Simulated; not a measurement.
# Li2VO2: a test of stability by relaxation and further scans

The task, for Li2VO2: relax the cell and break the symmetry and see whether a relaxation comes back.

Method: DFT PBE+U, scalar-relativistic, plane waves, PAW.

## Step 1: The system as given

Symmetry: P-3m1, No. 164, trigonal system. Conventional cell: a = 3.230 Å, b = 3.230 Å, c = 5.193 Å, α = 90.00°, β = 90.00°, γ = 120.00°. Li (site symmetry 3m) is surrounded by 4 O at 1.98 to 2.05 Å. V (site symmetry -3m) is surrounded by 6 O at 2.24 Å. O (site symmetry 3m) has 4 Li at 1.98 to 2.05 Å and 3 V at 2.24 Å as nearest neighbours.

As a file:

```xyz
5
Lattice="3.2302 0.0000 0.0000 -1.6151 2.7974 0.0000 0.0000 0.0000 5.1931" Properties=species:S:1:pos:R:3 pbc="T T T"
Li    0.0000    1.8649    0.6992
Li    1.6151    0.9325    4.4939
V     0.0000    0.0000    2.5965
O     0.0000    1.8649    3.8437
O     1.6151    0.9325    1.3494
```

Source of the structure: the Materials Project (structure only).

## Step 2: Probe: one point at the start

input.yaml

```yaml
crystal:
  lattice:
    - [3.2301733569, 0.0, 0.0]
    - [-1.6150866784, 2.7974121857, 0.0]
    - [0.0, 0.0, 5.193099]
  atoms:
    - { symbol: Li, position: [0.33333333, 0.66666667, 0.134648] }
    - { symbol: Li, position: [0.66666667, 0.33333333, 0.865352] }
    - { symbol: V, position: [0.0, 0.0, 0.5], spin: 2.0 }
    - { symbol: O, position: [0.33333333, 0.66666667, 0.740153] }
    - { symbol: O, position: [0.66666667, 0.33333333, 0.259847] }
basis:
  ecutwfc: 420
kpoints:
  mp_grid: { grid: [6, 6, 4] }
hamiltonian:
  xc: pbe
  hubbard: { sites: [{ species: V, l: d, u_eff: 3.25 }] }
scf:
  occupations: { method: gaussian, width: 0.1 }
  lower_state_search: "off"
output:
  forces: true
  stress: true
  eigenvalues: true
  populations: true
magnetization:
  spin_polarized: true
```

Run with:

```bash
$ dft run input.yaml --threads 1 --pin off --max-ram 2560MiB --backend cpu --events-out ev --progress --plain --runs-dir out
```

What it wrote, shortened:

```text
[...]
SCF converged after 14 iterations
Magnetization: 3.0000 μB (17.0000 up, 14.0000 down)
Absolute magnetization: 3.0342 μB (∫|ρ↑−ρ↓|, with the PAW one-centre terms)
Spin contamination: 0.0086 ħ² per cell (⟨S²⟩ above its minimum at these occupations)
Per-site moments (μB) at R_I (Å): [(0.0033477162146130657, 0.8146983303946451), (0.00334771621461313, 0.8146983303946452), (2.3281899473899554, 0.9254500324639074), (0.012747884365465865, 0.8146983303946452), (0.012747884365466066, 0.8146983303946451)]
Free energy (F): -4459.054267 eV
[...]
E sigma→0 (E₀):  -4459.054267 eV
Fermi energy:    9.770665 eV
[...]
--- Forces (eV/Å), atoms counted from 1 ---
[...]
  atom   3  V      0.00000000     0.00000000     0.00000000
  atom   4  O     -0.00000000     0.00000000     0.03421076
  atom   5  O      0.00000000     0.00000000    -0.03421076
[...]
--- Stress (GPa, compression-positive) ---
       -1.986458      -0.000000       0.000000
        0.000000      -1.986458       0.000000
        0.000000       0.000000      -0.813615
  P = ⅓ Tr σ = -1.5955 GPa (-15.955 kbar)
--- Band table (eV; the first three rows and the last of 48) ---
[... band rows left out ...]
[...]
Occupation matrices written to <dir>
--- Löwdin populations: 5 sites ---
  site symbol       q [e]    m [muB]
     0     Li      2.2796     0.0044
     1     Li      2.2796     0.0044
     2      V     12.0041     2.9566
     3      O      7.0964     0.0070
     4      O      7.0964     0.0070
  spilling = 0.007869 (of n_electrons = 31.000000)
```

It took 13 s on 1 thread of Intel Xeon at 2.50GHz (Skylake/Cascade Lake), shared host; peak memory 0.39 GiB.

Site by site:

```
atom  moment in the atom's sphere (μB)  Löwdin electrons
 Li1                              0.00              2.28
 Li2                              0.00              2.28
  V3                              2.33             12.00
  O4                              0.01              7.10
  O5                              0.01              7.10
```

The Löwdin counts miss 0.24 of the 31 electrons, which the atomic orbitals do not span, so they are no charges.

The probe gives pressure -1.6 GPa, largest force 0.03 eV/Å, gap on this mesh 2.31 eV. By this gap the next run takes a mesh of 12×12×6 and a smearing of 0.02 eV.

## Step 3: The relaxation

input.yaml, as its differences from that of step 2:

```diff
@@ -8,3 +8,3 @@
     - { symbol: Li, position: [0.66666667, 0.33333333, 0.865352] }
-    - { symbol: V, position: [0.0, 0.0, 0.5], spin: 2.0 }
+    - { symbol: V, position: [0.0, 0.0, 0.5], spin: 2.56 }
     - { symbol: O, position: [0.33333333, 0.66666667, 0.740153] }
@@ -14,3 +14,3 @@
 kpoints:
-  mp_grid: { grid: [6, 6, 4] }
+  mp_grid: { grid: [12, 12, 6] }
 hamiltonian:
@@ -19,4 +19,3 @@
 scf:
-  occupations: { method: gaussian, width: 0.1 }
-  lower_state_search: "off"
+  occupations: { method: gaussian, width: 0.02 }
 output:
@@ -28 +27,6 @@
   spin_polarized: true
+relax:
+  adjacent_minimum: "off"
+  f_tol: 0.005
+  max_steps: 80
+  cell: { stress_tol: 0.05 }
```

Run with:

```bash
$ dft run input.yaml --threads 1 --pin off --max-ram 2560MiB --backend cpu --events-out ev --progress --plain --runs-dir out
```

What it wrote:

```text
Warning: RAYON_NUM_THREADS=1 ignored (pool sized by the plan → 1); use --threads N
Li: projections on atomic orbitals take those of the free atom 1s2 2s1, of charge +0.00 (hamiltonian.pseudopotentials.projection_atoms); the dataset's partial waves leave at most 8.9e-11 of an orbital's norm unspanned inside its sphere
V: projections on atomic orbitals take those of the free atom [Ne] 3s2 3p6 3d3 4s2, of charge +0.00 (hamiltonian.pseudopotentials.projection_atoms); the dataset's partial waves leave at most 5.8e-7 of an orbital's norm unspanned inside its sphere
O: projections on atomic orbitals take those of the free atom [He] 2s2 2p4, of charge +0.00 (hamiltonian.pseudopotentials.projection_atoms); the dataset's partial waves leave at most 1.9e-8 of an orbital's norm unspanned inside its sphere
Engine: dft, x86_64-unknown-linux-gnu
Pseudopotentials: kind: paw
Pseudopotential: Li, paw, valence charge 3, recommended cutoff 420 eV (normal), Li.paw
Pseudopotential: V, paw, valence charge 13, recommended cutoff 420 eV (normal), V.paw
Pseudopotential: O, paw, valence charge 6, recommended cutoff 420 eV (normal), O.paw
Functional definition: PBE
  parameter kappa = 0.804
  parameter beta = 0.06672455060314922
  exchange = pbe_x(kappa = kappa, mu = beta*pi^2/3)
  correlation = pbe_c(beta = beta)
Crystal: 5 atoms, lattice volume = 46.925 Å³
Basis set: ecut = 420 eV, 941 PW (Γ), exchange–correlation on 48×48×72 points (8 copies of the dense FFT grid, shifted against one another)
Bands: 22, of which v1, the nominal top of the filled ones, is band 16 counted from 1 (15 counted from 0)
Symmetry: 12 space group operations
Space group: P-3m1 (ITA 164), of the structure as read, at distance tolerance 3.6e-5 Å
Magnetic group: BNS 164.85 (UNI 1315), of the structure as read, at distance tolerance 3.6e-5 Å
k-points: 100 of 864
Non-local potential: Li, projectors of the file, l = 0: 3, l = 1: 2, l = 2: 1
Non-local potential: V, projectors of the file, l = 0: 3, l = 1: 2, l = 2: 3, l = 3: 1
Non-local potential: O, projectors of the file, l = 0: 2, l = 1: 2, l = 2: 1
PAW form: soft (Blöchl's): semilocal exchange-correlation on the pseudo side does not see the compensation charge
PAW one-centre angular grid: Li, 110 points (default); XC on 64 Gauss nodes
PAW one-centre angular grid: V, 590 points (default); XC on 64 Gauss nodes
PAW one-centre angular grid: O, 110 points (default); XC on 64 Gauss nodes
Initial density: superposition of atomic densities (chi_scale 0.1, normalization cell, long waves kept (reshape's long-wave potential 0.07 eV rms))
Starting moments: Σ|m| = 2.56 μB on 1 of 5 sites
Initial wavefunctions: pseudopotential atomic-orbital guess
Functional: x = pbe(κ = 0.804, μ = 0.2195149727645171), c = pbe(β = 0.06672455060314922)
SCF iter   1: F=—  HF=-4459.590955 eV  |F-HF|=—  |Δ(HF+E_count)|=         —  Δρ=1.34e-1 (↑1.34e-1 ↓4.17e-2)  dr2=1.42e1  dr2_m=1.16e0  M=3.000 μB ∫|m|=3.697 μB  β_m=1.00  ethr=3.10e-3  ⟨swp⟩=4.2  Hψ=16533  notcnv=0
preconditioner: auto → none  [insulator: Δε(μ)=0.644 eV  Ē_g=10.436 eV  σ=0.020 eV  W_gap=1.00  n_scr=10 (ndim 8)  ℏωp=23.6 eV  f_vac=0.000  D(μ)=0.00/eV (n_scr^D=0)  ε∞_Penn≈6.1]
SCF iter   2: F=—  HF=-4458.612738 eV  |F-HF|=—  |Δ(HF+E_count)|=   9.78e-1  Δρ=6.51e-2 (↑6.51e-2 ↓2.69e-2)  dr2=3.36e0  dr2_m=3.82e-1  M=3.000 μB ∫|m|=3.081 μB  β_m=0.30  ethr=3.10e-3  ⟨swp⟩=3.0  Hψ=11094  notcnv=0  defer=249
SCF iter   3: F=—  HF=-4458.461124 eV  |F-HF|=—  |Δ(HF+E_count)|=   1.52e-1  Δρ=2.69e-2 (↑2.69e-2 ↓1.62e-2)  dr2=3.09e-1  dr2_m=8.79e-2  M=3.000 μB ∫|m|=3.130 μB  β_m=0.30  ethr=3.10e-3  ⟨swp⟩=2.8  Hψ=8110  notcnv=0  defer=247
SCF iter   4: F=—  HF=-4458.749001 eV  |F-HF|=—  |Δ(HF+E_count)|=   2.88e-1  Δρ=1.45e-2 (↑1.17e-2 ↓1.45e-2)  dr2=1.04e-1  dr2_m=3.31e-2  M=3.000 μB ∫|m|=3.129 μB  β_m=1.00  ethr=9.98e-4  ⟨swp⟩=2.2  Hψ=7799  notcnv=0  defer=235
SCF iter   5: F=—  HF=-4458.905217 eV  |F-HF|=—  |Δ(HF+E_count)|=   1.56e-1  Δρ=6.64e-3 (↑6.64e-3 ↓1.90e-3)  dr2=2.62e-2  dr2_m=3.74e-3  M=3.000 μB ∫|m|=3.082 μB  β_m=0.30  ethr=3.35e-4  ⟨swp⟩=2.6  Hψ=8294  notcnv=0  defer=241
SCF iter   6: F=—  HF=-4458.975548 eV  |F-HF|=—  |Δ(HF+E_count)|=   7.03e-2  Δρ=2.77e-3 (↑8.23e-4 ↓2.77e-3)  dr2=3.02e-3  dr2_m=1.06e-3  M=3.000 μB ∫|m|=3.077 μB  β_m=1.00  ethr=8.45e-5  ⟨swp⟩=2.5  Hψ=7933  notcnv=0  defer=243
SCF iter   7: F=—  HF=-4459.012602 eV  |F-HF|=—  |Δ(HF+E_count)|=   3.71e-2  Δρ=1.28e-3 (↑1.28e-3 ↓2.70e-4)  dr2=8.47e-4  dr2_m=2.24e-4  M=3.000 μB ∫|m|=3.063 μB  β_m=0.30  ethr=9.75e-6  ⟨swp⟩=2.0  Hψ=7741  notcnv=0  defer=244
SCF iter   8: F=—  HF=-4459.032365 eV  |F-HF|=—  |Δ(HF+E_count)|=   1.98e-2  Δρ=1.00e-3 (↑3.09e-4 ↓1.00e-3)  dr2=3.56e-4  dr2_m=1.69e-4  M=3.000 μB ∫|m|=3.058 μB  β_m=0.30  ethr=2.73e-6  ⟨swp⟩=2.1  Hψ=7019  notcnv=0  defer=244
Mixer restart at iter 8: flushing history
spin-set hold released at iteration 8 (site moments contracting): the magnetisation degrees of freedom join the quasi-Newton model from the next iteration; the mixer history was flushed
SCF iter   9: F=—  HF=-4459.042606 eV  |F-HF|=—  |Δ(HF+E_count)|=   1.02e-2  Δρ=9.18e-4 (↑9.18e-4 ↓5.04e-4)  dr2=9.26e-5  dr2_m=2.15e-4  M=3.000 μB ∫|m|=3.052 μB  β_m=0.65  ethr=1.15e-6  ⟨swp⟩=2.2  Hψ=6759  notcnv=0  defer=244
SCF iter  10: F=—  HF=-4459.056158 eV  |F-HF|=—  |Δ(HF+E_count)|=   1.36e-2  Δρ=2.32e-3 (↑2.27e-3 ↓2.32e-3)  dr2=9.58e-3  dr2_m=1.26e-4  M=3.000 μB ∫|m|=3.042 μB  β_m=0.47  ethr=2.99e-7  ⟨swp⟩=3.0  Hψ=9695  notcnv=0  defer=244
Mixer restart at iter 10: flushing history
SCF iter  11: F=—  HF=-4457.662540 eV  |F-HF|=—  |Δ(HF+E_count)|=         —  Δρ=5.89e-4 (↑5.89e-4 ↓2.42e-4)  dr2=1.77e-4  dr2_m=2.23e-5  M=3.000 μB ∫|m|=3.048 μB  β_m=1.00  ethr=2.99e-7  ⟨swp⟩=2.9  Hψ=9753  notcnv=0  defer=244
Mixer restart at iter 11: flushing history
SCF iter  12: F=—  HF=-4459.054473 eV  |F-HF|=—  |Δ(HF+E_count)|=    1.39e0  Δρ=1.60e-3 (↑1.60e-3 ↓6.56e-4)  dr2=2.01e-3  dr2_m=1.05e-4  M=3.000 μB ∫|m|=3.038 μB  β_m=0.47  ethr=1.61e-4  ⟨swp⟩=1.5  Hψ=5447  notcnv=0  defer=244
SCF iter  13: F=—  HF=-4459.054324 eV  |F-HF|=—  |Δ(HF+E_count)|=   1.49e-4  Δρ=1.01e-3 (↑7.37e-4 ↓1.01e-3)  dr2=1.23e-3  dr2_m=3.58e-5  M=3.000 μB ∫|m|=3.039 μB  β_m=0.38  ethr=6.47e-6  ⟨swp⟩=2.0  Hψ=7984  notcnv=0  defer=244
SCF iter  14: F=—  HF=-4459.054043 eV  |F-HF|=—  |Δ(HF+E_count)|=   2.81e-4  Δρ=3.51e-4 (↑3.51e-4 ↓1.91e-4)  dr2=1.22e-5  dr2_m=2.97e-5  M=3.000 μB ∫|m|=3.038 μB  β_m=0.55  ethr=3.96e-6  ⟨swp⟩=2.0  Hψ=6624  notcnv=0  defer=244
SCF iter  15: F=—  HF=-4459.054065 eV  |F-HF|=—  |Δ(HF+E_count)|=   2.21e-5  Δρ=1.39e-4 (↑1.39e-4 ↓1.01e-4)  dr2=6.31e-6  dr2_m=5.06e-6  M=3.000 μB ∫|m|=3.037 μB  β_m=0.54  ethr=3.94e-8  ⟨swp⟩=2.0  Hψ=6679  notcnv=0  defer=244
SCF iter  16: F=—  HF=-4459.054069 eV  |F-HF|=—  |Δ(HF+E_count)|=         —  Δρ=5.18e-5 (↑5.18e-5 ↓3.64e-5)  dr2=5.37e-7  dr2_m=5.88e-7  M=3.000 μB ∫|m|=3.036 μB  β_m=1.00  ethr=2.04e-8  ⟨swp⟩=2.0  Hψ=6796  notcnv=0  defer=244
Mixer restart at iter 16: flushing history
SCF iter  17: F=—  HF=-4457.764559 eV  |F-HF|=—  |Δ(HF+E_count)|=         —  Δρ=1.13e-2 (↑1.13e-2 ↓8.95e-6)  dr2=7.68e-2  dr2_m=1.38e-2  M=3.000 μB ∫|m|=3.180 μB  ethr=1.61e-4  ⟨swp⟩=1.5  Hψ=5212  notcnv=0  defer=244
Mixer restart at iter 17: flushing history
SCF iter  18: F=—  HF=-4459.054068 eV  |F-HF|=—  |Δ(HF+E_count)|=         —  Δρ=3.64e-5 (↑3.14e-5 ↓3.64e-5)  dr2=3.13e-7  dr2_m=3.54e-7  M=3.000 μB ∫|m|=3.036 μB  β_m=0.54  ethr=1.73e-9  ⟨swp⟩=4.2  Hψ=15245  notcnv=0  defer=232
SCF iter  19: F=—  HF=-4459.054068 eV  |F-HF|=—  |Δ(HF+E_count)|=   2.60e-7  Δρ=2.72e-5 (↑2.72e-5 ↓1.23e-5)  dr2=9.10e-8  dr2_m=1.55e-7  M=3.000 μB ∫|m|=3.036 μB  β_m=0.77  ethr=1.01e-9  ⟨swp⟩=2.3  Hψ=8049  notcnv=0  defer=232
SCF iter  20: F=—  HF=-4459.054068 eV  |F-HF|=—  |Δ(HF+E_count)|=   3.11e-7  Δρ=2.18e-5 (↑1.31e-5 ↓2.18e-5)  dr2=3.74e-7  dr2_m=3.39e-8  M=3.000 μB ∫|m|=3.036 μB  β_m=0.73  ethr=2.94e-10  ⟨swp⟩=2.0  Hψ=6654  notcnv=0  defer=232
SCF iter  21: F=—  HF=-4459.054068 eV  |F-HF|=—  |Δ(HF+E_count)|=   3.45e-8  Δρ=1.04e-5 (↑1.04e-5 ↓4.17e-6)  dr2=1.11e-7  dr2_m=6.32e-9  M=3.000 μB ∫|m|=3.036 μB  β_m=0.62  ethr=2.94e-10  ⟨swp⟩=2.0  Hψ=7042  notcnv=0  defer=232
SCF iter  22: F=-4459.054068 eV  HF=-4459.054068 eV  |F-HF|=7.79e-10  |Δ(HF+E_count)|=   1.33e-8  Δρ=2.98e-6 (↑2.98e-6 ↓1.47e-6)  dr2=3.45e-9  dr2_m=1.33e-9  M=3.000 μB ∫|m|=3.036 μB  ethr=2.94e-10  ⟨swp⟩=6.5  Hψ=14928  notcnv=0
SCF 1 converged in 22 iterations: F = -4459.054068 eV  dr2 = 3.45e-9
relax step   1: F+E_penalty+E_count = -4459.05406835 eV  Δ(F+E_penalty+E_count) = +0.000e0 eV  max|allowed force component| = 3.430e-2 eV/Å  Δτ_max = 0.0000 Å  P = -1.597 GPa  Ω = 46.925 Å³  (22 SCF iters, dr2 threshold 1.00e-7 eV, accepted)
[... 14 lines left out ...]
relax step   2: F+E_penalty+E_count = -4459.05874651 eV  Δ(F+E_penalty+E_count) = -4.678e-3 eV  max|allowed force component| = 3.996e-2 eV/Å  Δτ_max = 0.0049 Å  P = -0.816 GPa  Ω = 46.607 Å³  energy of the carried Pulay correction = +1.069e-3 eV  (7 SCF iters, dr2 threshold 5.00e-7 eV, accepted)
[... 13 lines left out ...]
relax step   3: F+E_penalty+E_count = -4459.06109514 eV  Δ(F+E_penalty+E_count) = -2.349e-3 eV  max|allowed force component| = 7.644e-3 eV/Å  Δτ_max = 0.0058 Å  P = +0.011 GPa  Ω = 46.256 Å³  energy of the carried Pulay correction = +2.257e-3 eV  (7 SCF iters, dr2 threshold 5.00e-7 eV, accepted)
[... 10 lines left out ...]
relax step   4: F+E_penalty+E_count = -4459.06108150 eV  Δ(F+E_penalty+E_count) = +1.364e-5 eV  max|allowed force component| = 1.580e-3 eV/Å  Δτ_max = 0.0006 Å  P = -0.002 GPa  Ω = 46.263 Å³  energy of the carried Pulay correction = +2.234e-3 eV  (6 SCF iters, dr2 threshold 3.65e-9 eV, accepted)
[... 10 lines left out ...]
relax step   5: F+E_penalty+E_count = -4459.05900444 eV  Δ(F+E_penalty+E_count) = +2.077e-3 eV  max|allowed force component| = 1.629e-3 eV/Å  Δτ_max = 0.0000 Å  P = -0.073 GPa  Ω = 46.263 Å³  stress off target by 8.29e-2 GPa  SCF on the basis re-selected at this cell (its energy is not comparable with the rows above)  (6 SCF iters)
[... 10 lines left out ...]
relax step   6: F+E_penalty+E_count = -4459.05911091 eV  Δ(F+E_penalty+E_count) = -1.065e-4 eV  max|allowed force component| = 5.846e-4 eV/Å  Δτ_max = 0.0003 Å  P = -0.001 GPa  Ω = 46.234 Å³  energy of the carried Pulay correction = +9.848e-5 eV  (5 SCF iters, dr2 threshold 1.72e-8 eV, accepted)
[... 8 lines left out ...]
relax step   7: F+E_penalty+E_count = -4459.05902079 eV  Δ(F+E_penalty+E_count) = +9.012e-5 eV  max|allowed force component| = 6.103e-4 eV/Å  Δτ_max = 0.0000 Å  P = -0.003 GPa  Ω = 46.234 Å³  stress off target by 9.46e-3 GPa  SCF on the basis re-selected at this cell (its energy is not comparable with the rows above)  (6 SCF iters)
basis re-selected at this cell: Δ(F+E_penalty+E_count) = +9.012e-5 eV, ΔP = -0.002 GPa vs the last step (what re-selecting the basis moved, of the pressure what is left beyond the Pulay correction that the steps carried, after the strain that the cell walked since its last selection, with what the two solves' SCF thresholds leave and, on support functions, any second-order correction that the steps lacked; it is no measure of the basis error at this ecutwfc). This SCF's stress stands 9.46e-3 GPa from its target on what of the cell is left free (relax.cell.stress_tol is 5.00e-2 GPa) and its largest allowed force component is 6.10e-4 eV/Å (relax.f_tol is 5.00e-3 eV/Å): within both
SCF converged after 6 iterations
Magnetization: 3.0000 μB (17.0000 up, 14.0000 down)
Absolute magnetization: 3.0318 μB (∫|ρ↑−ρ↓|, with the PAW one-centre terms)
Spin contamination: 0.0083 ħ² per cell (⟨S²⟩ above its minimum at these occupations)
Per-site moments (μB) at R_I (Å): [(0.003089705008288889, 0.808852400322652), (0.003089705008288891, 0.8088524003226523), (2.3221608666999387, 0.9225478217387872), (0.014280482237996476, 0.8088524003226523), (0.014280482237996644, 0.808852400322652)]
Free energy (F): -4459.059021 eV
Harris-Foulkes:  -4459.059021 eV  (|F-HF|=5.46e-12)
Internal energy: -4459.059021 eV  (E = F + TS)
E sigma→0 (E₀):  -4459.059021 eV
Fermi energy:    10.015903 eV
--- Per-component energies (eV) ---
  E_band       = -371.292037
  E_kinetic    = 732.700916
  E_local      = -2166.792831  (includes V_loc(G=0)·N_el)
  E_nonlocal   = -8.486598
  E_hartree    = 879.192005
  E_xc         = -300.302340
  E_vxc        = -382.313231  (∫ρ·V_xc dr)
  E_hubbard    = 0.960609  (on-site DFT+U / exact-exchange correction)
  E_vhub       = -3.959783  (the Hubbard potential's part of the band-sum identity)
  E_paw        = -1475.636309  (= ΣΔE_a)
  E_vpaw       = -300.829726  (= ΣTr[D̂ρ^β])
  E_aug_tail   = 0.005255  (compensation charges beyond the density's cutoff)
  E_ewald      = -2120.699727
  E_smearing   = -0.000000  (= −TS)
  E_closure    = -0.000000  (closes the sum)
  Σ components = -4459.059021   (vs F -4459.059021, Δ=0.00e0)
--- Forces (eV/Å), atoms counted from 1 ---
  atom   1  Li     0.00000000     0.00000000    -0.00039172
  atom   2  Li    -0.00000000    -0.00000000     0.00039172
  atom   3  V      0.00000000    -0.00000000     0.00000000
  atom   4  O     -0.00000000    -0.00000000     0.00061033
  atom   5  O      0.00000000     0.00000000    -0.00061033
  max |Σ_I F_I| component: 5.55e-17 eV/Å
--- Stress (GPa, compression-positive) ---
       -0.000295      -0.000000       0.000000
       -0.000000      -0.000295       0.000000
        0.000000       0.000000      -0.009456
  P = ⅓ Tr σ = -0.0033 GPa (-0.033 kbar)
--- Band table (eV; the first three rows and the last of 200) ---
  k-point 0 ↑: bands = ["-55.0078", "-36.2798", "-36.1162", "-28.9286", "-28.8470", "-28.8470", "-9.5656", "-8.9038", "2.5352", "5.0319", "5.0319", "6.3680", "6.3680", "6.4482", "7.8495", "7.8495", "8.0991", "11.1751", "12.6024", "12.6024", "14.9585", "16.6309"]
  k-point 1 ↑: bands = ["-55.0075", "-36.2798", "-36.1160", "-28.9285", "-28.8470", "-28.8470", "-9.5479", "-8.9291", "2.7025", "5.0639", "5.0639", "6.0951", "6.3193", "6.3193", "7.8439", "7.8439", "8.1702", "11.4752", "12.6454", "12.6454", "14.6913", "16.4913"]
  k-point 2 ↑: bands = ["-55.0071", "-36.2798", "-36.1158", "-28.9284", "-28.8470", "-28.8470", "-9.5076", "-8.9842", "3.1397", "5.1362", "5.1362", "5.3624", "6.2151", "6.2151", "7.8329", "7.8329", "8.2697", "12.1862", "12.7323", "12.7323", "14.0427", "16.2032"]
  k-point 99 ↓: bands = ["-52.3925", "-36.1818", "-36.1818", "-26.3883", "-26.3883", "-26.3066", "-8.8700", "-8.8700", "4.2512", "4.3363", "4.4474", "4.4474", "5.4793", "5.4793", "13.6340", "13.6340", "14.1194", "14.4271", "14.4271", "14.7278", "17.4024", "17.4024"]
Occupation matrices written to <dir>
--- Relaxed structure (5 steps of the walk, 5 accepted, 2 SCFs on fresh bases) ---
  F+E_penalty+E_count = -4459.05902079 eV   max|allowed force component| = 6.103e-4 eV/Å   (the final SCF, on the basis selected at the relaxed cell)
  cell:  # Å, volume = 46.2343 Å³
    - [3.204431374382656, -2.8637370665163907e-11, -1.2204499504350856e-18]
    - [-1.6022156871665272, 2.7751189749135823, 1.6370404527291505e-33]
    - [-1.962098227221203e-18, -1.1328179396392685e-18, 5.199137961823709]
  atoms:
    - { symbol: Li, position: [0.3333333333333333, 0.6666666666666665, 0.13333595698081846] }
    - { symbol: Li, position: [0.6666666666666665, 0.33333333333333326, 0.8666640430191819] }
    - { symbol: V, position: [-1.925929944387236e-34, 4.81482486096809e-35, 0.5] }
    - { symbol: O, position: [0.3333333333333333, 0.6666666666666665, 0.7416942056711276] }
    - { symbol: O, position: [0.6666666666666665, 0.33333333333333326, 0.2583057943288723] }
--- Löwdin populations: 5 sites ---
  site symbol       q [e]    m [muB]
     0     Li      2.2780     0.0043
     1     Li      2.2780     0.0043
     2      V     12.0071     2.9533
     3      O      7.0971     0.0086
     4      O      7.0971     0.0086
  spilling = 0.007831 (of n_electrons = 31.000000)
```

Wall time 4 min (1 thread of Intel Xeon at 2.50GHz (Skylake/Cascade Lake), shared host); peak memory 0.6 GiB.

The steps of the relaxation:

```csv
step,E - E(step 1) (eV/cell),largest force component (eV/Å),pressure (GPa),volume (Å³)
1,0.0000,0.0343,-1.60,46.93
2,-0.0047,0.0400,-0.82,46.61
3,-0.0070,0.0076,0.01,46.26
4,-0.0070,0.0016,0.00,46.26
5,-0.0049,0.0016,-0.07,46.26
6,-0.0050,0.0006,0.00,46.23
7,-0.0050,0.0006,0.00,46.23
```

Step 1 is the start. Steps 5, 7 each repeat the geometry before them on a plane-wave basis chosen anew, so the energy can jump there without any move.

|  | before | after | change |
| --- | --- | --- | --- |
| a (Å) | 3.230 | 3.204 | -0.8 % |
| b (Å) | 3.230 | 3.204 | -0.8 % |
| c (Å) | 5.193 | 5.199 | +0.1 % |
| volume (Å³/atom) | 9.39 | 9.25 | -1.5 % |
| shortest distance (Å) | 1.975 | 1.961 | -0.7 % |
| space group (0.01 Å) | P-3m1 | P-3m1 | same |

Forces and stress were held to the start's 12 operations: a distortion of lower symmetry was not tested.

Site by site:

```
atom  moment in the atom's sphere (μB)  Löwdin electrons
 Li1                              0.00              2.28
 Li2                              0.00              2.28
  V3                              2.32             12.01
  O4                              0.01              7.10
  O5                              0.01              7.10
```

The Löwdin counts miss 0.24 of the 31 electrons, which the atomic orbitals do not span, so they are no charges.

(Part 1 of 3 ends here.)
